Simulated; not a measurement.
# H₂ on a SiC(100) slab cut from the P6_3mc phase: bond length against height over the surface, part 2 of 2

Aim: map the energy of H₂ on a SiC(100) slab cut from the P6_3mc phase (16 atoms of substrate and one adsorbate in a 2 × 1 cell) over two coordinates, and find its wells, ridges and stiffness.

DFT LDA, scalar-relativistic, plane waves, PAW. Earlier steps stand in the parts before.

## Step 7: Point (0.650 Å, 1.41 Å)

Contents of input.yaml:

```yaml
crystal:
  lattice:
    - [6.1126145963, 0.0, 0.0]
    - [0.0, 5.0163291813, 0.0]
    - [0.0, 0.0, 21.4250251324]
  atoms:
    - { symbol: Si, position: [0.0, 0.9953970937, 0.186697564] }
    - { symbol: Si, position: [0.5, 0.9953970937, 0.186697564] }
    - { symbol: C, position: [0.0, 0.6196029063, 0.186697564] }
    - { symbol: C, position: [0.5, 0.6196029063, 0.186697564] }
    - { symbol: Si, position: [0.25, 0.4953970937, 0.227877442] }
    - { symbol: Si, position: [0.75, 0.4953970937, 0.227877442] }
    - { symbol: C, position: [0.25, 0.1196029063, 0.227877442] }
    - { symbol: C, position: [0.75, 0.1196029063, 0.227877442] }
    - { symbol: Si, position: [0.25, 0.9933394623, 0.3138679432] }
    - { symbol: Si, position: [0.75, 0.9933394623, 0.3138679432] }
    - { symbol: C, position: [0.25, 0.6245248121, 0.3140845904] }
    - { symbol: C, position: [0.75, 0.6245248121, 0.3140845904] }
    - { symbol: Si, position: [0.0, 0.4657447851, 0.3396025631] }
    - { symbol: Si, position: [0.5, 0.4657447851, 0.3396025631] }
    - { symbol: C, position: [0.0, 0.1236384346, 0.3465585261] }
    - { symbol: C, position: [0.5, 0.1236384346, 0.3465585261] }
    - { symbol: H, position: [0.9166666667, 0.6731809323, 0.4123694174] }
    - { symbol: H, position: [0.9166666667, 0.8027577556, 0.4123694174] }
basis:
  ecutwfc: 420
kpoints:
  mp_grid: { grid: [5, 6, 1] }
hamiltonian:
  xc: lda
  pseudopotentials: { kind: paw, paw: { folder: soft_1 } }
scf:
  occupations: { method: gaussian, width: 0.05 }
output:
  forces: true
  eigenvalues: true
efield:
  axis: 3
  dipole_correction: true
  ramp_width: 0.04
```

Command:

```bash
$ dft run input.yaml --threads 1 --pin off --max-ram 3072MiB --backend cpu --events-out ev --progress --plain --runs-dir out
```

The program printed (excerpt; [...] marks lines left out):

```text
[...]
SCF converged after 11 iterations
Free energy (F): -6836.786657 eV
[...]
E sigma→0 (E₀):  -6836.786657 eV
Fermi energy:    -1.017543 eV
Dipole field:    D = 0.026081 V/Å  (p = 0.094687 e·Å, saw-weighted, corrected)
Work function:   Φ+ = 4.5490 eV   Φ− = 5.1078 eV
Levels:          The Fermi level and band energies are counted from a zero that moves with the ramp; work functions are not
[...]
--- Forces (eV/Å), atoms counted from 1 ---
  atom   1  Si    -0.01213363    -2.24566178     2.25092634
  atom   2  Si     0.01465067    -2.28268232     2.17358636
  atom   3  C      0.00760641     1.34861804     1.45139794
  atom   4  C     -0.03558326     1.35727220     1.43700601
  atom   5  Si     0.02393478     0.74565622    -2.69419859
  atom   6  Si    -0.09155138     0.80749451    -2.53697166
  atom   7  C     -0.02996662     0.18793887    -1.02098849
  atom   8  C      0.01834865     0.17037952    -1.06629548
[...]
--- Band table (eV; the first three rows and the last of 16) ---
[...]
```

Wall time 74 s (1 thread of Arm Neoverse V2, shared host); peak memory 0.77 GiB.

From the log: gap on the mesh 0.66 eV (a mesh can miss band crossings, so it may be none); dipole along +c 0.095 e·Å per cell.

## Step 8: Point (0.650 Å, 2.05 Å)

Changes to input.yaml since step 7:

```diff
@@ -22,4 +22,4 @@
     - { symbol: C, position: [0.5, 0.1236384346, 0.3465585261] }
-    - { symbol: H, position: [0.9166666667, 0.6731809323, 0.4123694174] }
-    - { symbol: H, position: [0.9166666667, 0.8027577556, 0.4123694174] }
+    - { symbol: H, position: [0.9166666667, 0.6731809323, 0.4422410277] }
+    - { symbol: H, position: [0.9166666667, 0.8027577556, 0.4422410277] }
 basis:
```

Command:

```bash
$ dft run input.yaml --threads 1 --pin off --max-ram 3072MiB --backend cpu --events-out ev --progress --plain --runs-dir out
```

The program printed (excerpt; [...] marks lines left out):

```text
Warning: <dir> the record states the generating functional pbe (its physics header spells it `PBE`), which answers neither for hamiltonian.xc's functional nor for the lda family's — results may be inconsistent (PPs are generated against a specific XC)
[...]
Warning: RAYON_NUM_THREADS=1 ignored (pool sized by the plan → 1); use --threads N
[...]
[... 5 set-up lines as earlier in the session ...]
[...]
Crystal: 18 atoms, lattice volume = 656.953 Å³
Basis set: ecut = 420 eV, 12819 PW (Γ)
Bands: 51, of which v1, the nominal top of the filled ones, is band 33 counted from 1 (32 counted from 0)
[... 2 set-up lines as earlier in the session ...]
k-points: 16 of 30 (time reversal used)
[...]
SCF iter  10: F=-6837.031408 eV  HF=-6837.031408 eV  |F-HF|=1.45e-7  |Δ(HF+E_count)|=   1.09e-6  Δρ=3.23e-6  dr2=7.69e-8  ethr=1.52e-10  p=0.070 e·Å  D=1.92e-2 V/Å  ΔV_dip=-0.41 eV  dr2_dipole=2.55e-10  V_vac-E_F(+/−)=4.66/5.07 eV  ⟨swp⟩=32.9  Hψ=8892  notcnv=0
[...]
SCF converged after 10 iterations
Free energy (F): -6837.031408 eV
[...]
E sigma→0 (E₀):  -6837.031408 eV
Fermi energy:    -1.051551 eV
Dipole field:    D = 0.019168 V/Å  (p = 0.069592 e·Å, saw-weighted, corrected)
Work function:   Φ+ = 4.6613 eV   Φ− = 5.0719 eV
Levels:          The Fermi level and band energies are counted from a zero that moves with the ramp; work functions are not
[...]
--- Forces (eV/Å), atoms counted from 1 ---
  atom   1  Si    -0.00525766    -2.25640604     2.26498553
  atom   2  Si     0.00703509    -2.26888359     2.24913480
  atom   3  C      0.00171986     1.35498641     1.43883817
  atom   4  C     -0.00896560     1.35550808     1.44632756
  atom   5  Si     0.00112904     0.72329966    -2.63334982
  atom   6  Si    -0.00855463     0.74294831    -2.58399478
  atom   7  C     -0.00552702     0.19592075    -1.08776589
  atom   8  C      0.00423569     0.19380069    -1.10240789
[...]
--- Band table (eV; the first three rows and the last of 16) ---
[...]
```

It took 72 s on 1 thread of Arm Neoverse V2, shared host; peak memory 0.76 GiB.

From the log: gap on the mesh 0.58 eV (a mesh can miss band crossings, so it may be none); dipole along +c 0.070 e·Å per cell.

## Step 9: Point (0.650 Å, 3.00 Å)

Changes to input.yaml since step 8:

```diff
@@ -22,4 +22,4 @@
     - { symbol: C, position: [0.5, 0.1236384346, 0.3465585261] }
-    - { symbol: H, position: [0.9166666667, 0.6731809323, 0.4422410277] }
-    - { symbol: H, position: [0.9166666667, 0.8027577556, 0.4422410277] }
+    - { symbol: H, position: [0.9166666667, 0.6731809323, 0.4865816991] }
+    - { symbol: H, position: [0.9166666667, 0.8027577556, 0.4865816991] }
 basis:
@@ -36,2 +36,6 @@
   eigenvalues: true
+  write_density: true
+  write_potential: true
+  elf: true
+  volumetric_format: npy
 efield:
```

Command:

```bash
$ dft run input.yaml --threads 1 --pin off --max-ram 3072MiB --backend cpu --events-out ev --progress --plain --runs-dir out
```

The program printed (excerpt; [...] marks lines left out):

```text
[...]
WARN: The output density's exchange-correlation potential varies sharply where the density is thin. Do not read a vacuum level from v_tot or v_xc, or from such a field of the output density. On a cell that repeats whose density bears no net charge and no dipole along the vacuum's axis use [...]
SCF converged after 10 iterations
Free energy (F): -6836.978744 eV
[...]
E sigma→0 (E₀):  -6836.978744 eV
Fermi energy:    -1.116013 eV
Dipole field:    D = 0.010906 V/Å  (p = 0.039596 e·Å, saw-weighted, corrected)
Work function:   Φ+ = 4.8314 eV   Φ− = 5.0651 eV
Levels:          The Fermi level and band energies are counted from a zero that moves with the ramp; work functions are not
[...]
--- Forces (eV/Å), atoms counted from 1 ---
  atom   1  Si    -0.00102540    -2.26036585     2.26988013
  atom   2  Si     0.00126266    -2.26096894     2.27064469
  atom   3  C      0.00009840     1.35411819     1.43702029
  atom   4  C     -0.00054805     1.35383339     1.43806428
  atom   5  Si    -0.00058386     0.71983326    -2.61126554
  atom   6  Si     0.00070356     0.72092414    -2.60808283
  atom   7  C     -0.00035071     0.19759827    -1.10182807
  atom   8  C      0.00028748     0.19752293    -1.10416472
[...]
--- Band table (eV; the first three rows and the last of 16) ---
[...]
```

Run time: 79 s. Hardware: 1 thread of Arm Neoverse V2, shared host; peak memory 0.76 GiB.

Read from this run: gap on the mesh 0.56 eV (a mesh can miss band crossings, so it may be none); dipole along +c 0.040 e·Å per cell.

Density in a lattice plane of the grid's cell (edges 5.02 and 21.43 Å, at 0.000 of the third edge), which holds Si and C.

Values in e/Å³, 12 rows by 6 columns:
```
0.00 0.00 0.00 0.00 0.00 0.00
0.00 0.00 0.00 0.00 0.00 0.00
0.00 0.00 0.00 0.00 0.00 0.00
0.00 0.00 0.00 0.00 0.00 0.00
0.00 0.00 0.00 0.00 0.00 0.00
0.02 0.00 0.00 0.03 0.32 0.26
0.03 0.05 0.05 0.03 0.02 0.02
0.97 1.72 0.73 0.16 0.26 0.12
0.13 0.10 0.08 0.15 0.14 0.09
0.22 0.22 0.10 0.71 1.22 0.59
0.01 0.00 0.00 0.00 0.01 0.01
0.00 0.00 0.00 0.00 0.00 0.00
```
Columns run along the first of these edges and rows up along the second, over one cell in 6 and 12 even steps from the bottom left corner. Atoms in the plane (fractional): Si at (1.00, 0.19), C at (0.62, 0.19), Si at (0.47, 0.34), C at (0.12, 0.35).

ELF in the same plane.

Values, 12 rows by 6 columns:
```
0.00 0.00 0.00 0.00 0.00 0.00
0.00 0.00 0.00 0.00 0.00 0.00
0.00 0.00 0.00 0.00 0.00 0.00
0.00 0.00 0.00 0.00 0.00 0.00
0.14 0.00 0.00 0.27 0.97 0.94
0.95 0.00 0.01 0.99 1.00 1.00
0.31 0.62 0.61 0.22 0.02 0.01
0.74 0.34 0.78 0.33 0.32 0.10
0.14 0.07 0.05 0.20 0.22 0.15
0.51 0.60 0.20 0.85 0.55 0.89
0.30 0.09 0.03 0.19 0.24 0.28
0.00 0.00 0.00 0.00 0.00 0.00
```
Columns run along the first of these edges and rows up along the second, over one cell in 6 and 12 even steps from the bottom left corner. Atoms in the plane (fractional): Si at (1.00, 0.19), C at (0.62, 0.19), Si at (0.47, 0.34), C at (0.12, 0.35).

Both are smooth fields of the valence electrons: close to the nuclei they are not physical.

The highest ELF values outside the cores: 1.00 beside H, off the lines to its neighbours, 1.1 Å from H; 1.00 outside the outer layer, 1.0 Å from H; 1.00 at H.

## Step 10: Point (1.495 Å, 1.41 Å)

Changes to input.yaml since step 9:

```diff
@@ -22,4 +22,4 @@
     - { symbol: C, position: [0.5, 0.1236384346, 0.3465585261] }
-    - { symbol: H, position: [0.9166666667, 0.6731809323, 0.4865816991] }
-    - { symbol: H, position: [0.9166666667, 0.8027577556, 0.4865816991] }
+    - { symbol: H, position: [0.9166666667, 0.5889559971, 0.4123694174] }
+    - { symbol: H, position: [0.9166666667, 0.8869826907, 0.4123694174] }
 basis:
@@ -36,6 +36,2 @@
   eigenvalues: true
-  write_density: true
-  write_potential: true
-  elf: true
-  volumetric_format: npy
 efield:
```

Command:

```bash
$ dft run input.yaml --threads 1 --pin off --max-ram 3072MiB --backend cpu --events-out ev --progress --plain --runs-dir out
```

The program printed (excerpt; [...] marks lines left out):

```text
Warning: <dir> the record states the generating functional pbe (its physics header spells it `PBE`), which answers neither for hamiltonian.xc's functional nor for the lda family's — results may be inconsistent (PPs are generated against a specific XC)
[...]
Warning: RAYON_NUM_THREADS=1 ignored (pool sized by the plan → 1); use --threads N
[...]
[... 5 set-up lines as earlier in the session ...]
[...]
Crystal: 18 atoms, lattice volume = 656.953 Å³
Basis set: ecut = 420 eV, 12819 PW (Γ)
Bands: 51, of which v1, the nominal top of the filled ones, is band 33 counted from 1 (32 counted from 0)
[... 2 set-up lines as earlier in the session ...]
k-points: 16 of 30 (time reversal used)
[...]
SCF iter  13: F=-6836.231263 eV  HF=-6836.231263 eV  |F-HF|=4.84e-10  |Δ(HF+E_count)|=   1.15e-8  Δρ=8.21e-7  dr2=4.97e-9  ethr=1.52e-10  p=0.029 e·Å  D=8.10e-3 V/Å  ΔV_dip=-0.17 eV  dr2_dipole=1.80e-11  V_vac-E_F(+/−)=5.00/5.17 eV  ⟨swp⟩=29.9  Hψ=8068  notcnv=0
[...]
SCF converged after 13 iterations
Free energy (F): -6836.231263 eV
[...]
E sigma→0 (E₀):  -6836.231263 eV
Fermi energy:    -1.209602 eV
Dipole field:    D = 0.008103 V/Å  (p = 0.029418 e·Å, saw-weighted, corrected)
Work function:   Φ+ = 4.9969 eV   Φ− = 5.1705 eV
Levels:          The Fermi level and band energies are counted from a zero that moves with the ramp; work functions are not
[...]
--- Forces (eV/Å), atoms counted from 1 ---
  atom   1  Si    -0.05195850    -2.26030527     2.15938111
  atom   2  Si     0.05727218    -2.22674434     2.07679679
  atom   3  C      0.02346765     1.36648849     1.47197130
  atom   4  C     -0.05668058     1.33518974     1.35746086
  atom   5  Si     0.12974124     0.86783204    -2.75715248
  atom   6  Si    -0.24335363     0.95625453    -2.53959859
  atom   7  C     -0.15008910     0.24794813    -0.79232125
  atom   8  C      0.05477224     0.19856703    -0.96738861
[...]
--- Band table (eV; the first three rows and the last of 16) ---
[...]
```

Wall time 76 s (1 thread of Arm Neoverse V2, shared host); peak memory 0.76 GiB.

Read from this run: gap on the mesh 0.62 eV (a mesh can miss band crossings, so it may be none); dipole along +c 0.029 e·Å per cell.

## Step 11: Grid point (2.235 Å, 0.77 Å)

Changes to input.yaml since step 10:

```diff
@@ -22,4 +22,4 @@
     - { symbol: C, position: [0.5, 0.1236384346, 0.3465585261] }
-    - { symbol: H, position: [0.9166666667, 0.5889559971, 0.4123694174] }
-    - { symbol: H, position: [0.9166666667, 0.8869826907, 0.4123694174] }
+    - { symbol: H, position: [0.9166666667, 0.5151968823, 0.3824978072] }
+    - { symbol: H, position: [0.9166666667, 0.9607418055, 0.3824978072] }
 basis:
```

Command:

```bash
$ dft run input.yaml --threads 1 --pin off --max-ram 3072MiB --backend cpu --events-out ev --progress --plain --runs-dir out
```

The program printed (excerpt; [...] marks lines left out):

```text
[...]
SCF converged after 11 iterations
Free energy (F): -6834.120292 eV
[...]
E sigma→0 (E₀):  -6834.120292 eV
Fermi energy:    -1.046627 eV
Dipole field:    D = 0.023864 V/Å  (p = 0.086639 e·Å, saw-weighted, corrected)
Work function:   Φ+ = 4.6229 eV   Φ− = 5.1341 eV
Levels:          The Fermi level and band energies are counted from a zero that moves with the ramp; work functions are not
[...]
--- Forces (eV/Å), atoms counted from 1 ---
  atom   1  Si    -0.08085806    -2.23635988     2.20621177
  atom   2  Si     0.09473637    -2.18643486     1.98294501
  atom   3  C      0.02364402     1.32604980     1.47747610
  atom   4  C     -0.05725540     1.32615974     1.21721240
  atom   5  Si     0.24368647     0.97852267    -2.76461132
  atom   6  Si    -0.42213723     1.13997053    -2.54209730
  atom   7  C     -0.20482784     0.25389374    -0.55312502
  atom   8  C      0.00441744     0.17314119    -0.92481590
[...]
--- Band table (eV; the first three rows and the last of 16) ---
[...]
```

It took 75 s on 1 thread of Arm Neoverse V2, shared host; peak memory 0.77 GiB.

This gives gap on the mesh 0.48 eV (a mesh can miss band crossings, so it may be none); dipole along +c 0.087 e·Å per cell.

## Step 12: The map

49 points were computed, and 23 have no value (skipped by design, atoms too close, or no result). Energies in eV, from the lowest computed point:

```csv
"height of the H2 axis above the plane of C15 (Å) ↓, distance H17-H18 (Å) →",0.650,0.750,0.919,1.181,1.495,1.849,2.235,2.650
3.60,0.40,0.12,0.39,1.45,–,–,–,–
3.00,0.37,0.08,0.34,1.37,–,–,–,–
2.60,0.33,0.04,0.29,1.28,–,–,–,–
2.05,0.31,0.00,0.20,1.08,2.10,–,–,–
1.73,0.37,0.03,0.17,0.89,1.65,2.07,2.18,2.22
1.41,0.56,0.19,0.23,0.72,1.11,–,0.93,–
1.09,1.08,0.67,0.61,0.87,0.97,0.78,0.49,0.25
0.77,2.26,1.86,1.79,2.07,2.39,–,3.22,–
0.45,4.50,4.22,4.42,5.39,–,–,–,–
```

Geometry at the lowest point:

```xyz
18
Lattice="6.113 0.000 0.000 0.000 5.016 0.000 0.000 0.000 21.425" Properties=species:S:1:pos:R:3 pbc="T T T"
Si    0.000    4.993    4.000
Si    3.056    4.993    4.000
C     0.000    3.108    4.000
C     3.056    3.108    4.000
Si    1.528    2.485    4.882
Si    4.585    2.485    4.882
C     1.528    0.600    4.882
C     4.585    0.600    4.882
Si    1.528    4.983    6.725
Si    4.585    4.983    6.725
C     1.528    3.133    6.729
C     4.585    3.133    6.729
Si    0.000    2.336    7.276
Si    3.056    2.336    7.276
C     0.000    0.620    7.425
C     3.056    0.620    7.425
H     5.603    3.327    9.475
H     5.603    4.077    9.475
```

On the same grid, band gap on the k-mesh (eV):

| height of the H2 axis above the plane of C15 (Å) ↓, distance H17-H18 (Å) → | 0.650 | 0.750 | 0.919 | 1.181 | 1.495 | 1.849 | 2.235 | 2.650 |
| --- | --- | --- | --- | --- | --- | --- | --- | --- |
| 3.60 | 0.56 | 0.56 | 0.56 | 0.56 | – | – | – | – |
| 3.00 | 0.56 | 0.56 | 0.56 | 0.56 | – | – | – | – |
| 2.60 | 0.56 | 0.56 | 0.56 | 0.56 | – | – | – | – |
| 2.05 | 0.58 | 0.58 | 0.59 | 0.60 | 0.62 | – | – | – |
| 1.73 | 0.61 | 0.61 | 0.63 | 0.67 | 0.67 | 0.62 | 0.55 | 0.45 |
| 1.41 | 0.66 | 0.67 | 0.70 | 0.67 | 0.62 | – | 0.54 | – |
| 1.09 | 0.68 | 0.67 | 0.65 | 0.61 | 0.56 | 0.52 | 0.51 | 0.52 |
| 0.77 | 0.62 | 0.61 | 0.58 | 0.53 | 0.48 | – | 0.48 | – |
| 0.45 | 0.55 | 0.52 | 0.48 | 0.42 | – | – | – | – |

## Step 13: Summary of results

The summary covers parts 1 to 2.

| quantity | value |
| --- | --- |
| lowest point | (0.750 Å, 2.05 Å) |
| highest computed point (blank points may lie higher) | (1.181 Å, 0.45 Å), 5.39 eV above the lowest |
| band gap on the k-mesh (eV) | 0.42 at (1.181 Å, 0.45 Å) to 0.70 at (0.919 Å, 1.41 Å); 0.58 at the lowest point |
| time for all points | 60 min on 1 thread, shared host |

In words: The lowest computed point is at (0.750 Å, 2.05 Å). The highest computed point, (1.181 Å, 0.45 Å), lies 5.39 eV above the lowest. The runs have no spin polarisation; an open-shell atom or a torn bond's fragment regains its moment more than about 2.3 Å from its partners, so points where that holds lie too high, by up to some tenths of an eV; an intact closed-shell molecule is not affected. Where forces pass 15 eV/Å atoms stand far too close, the PAW spheres overlap strongly and those numbers are rough.

The gaps are Kohn-Sham values of a semilocal functional, not quasiparticle or optical gaps. Such gaps usually fall short of the measured ones.
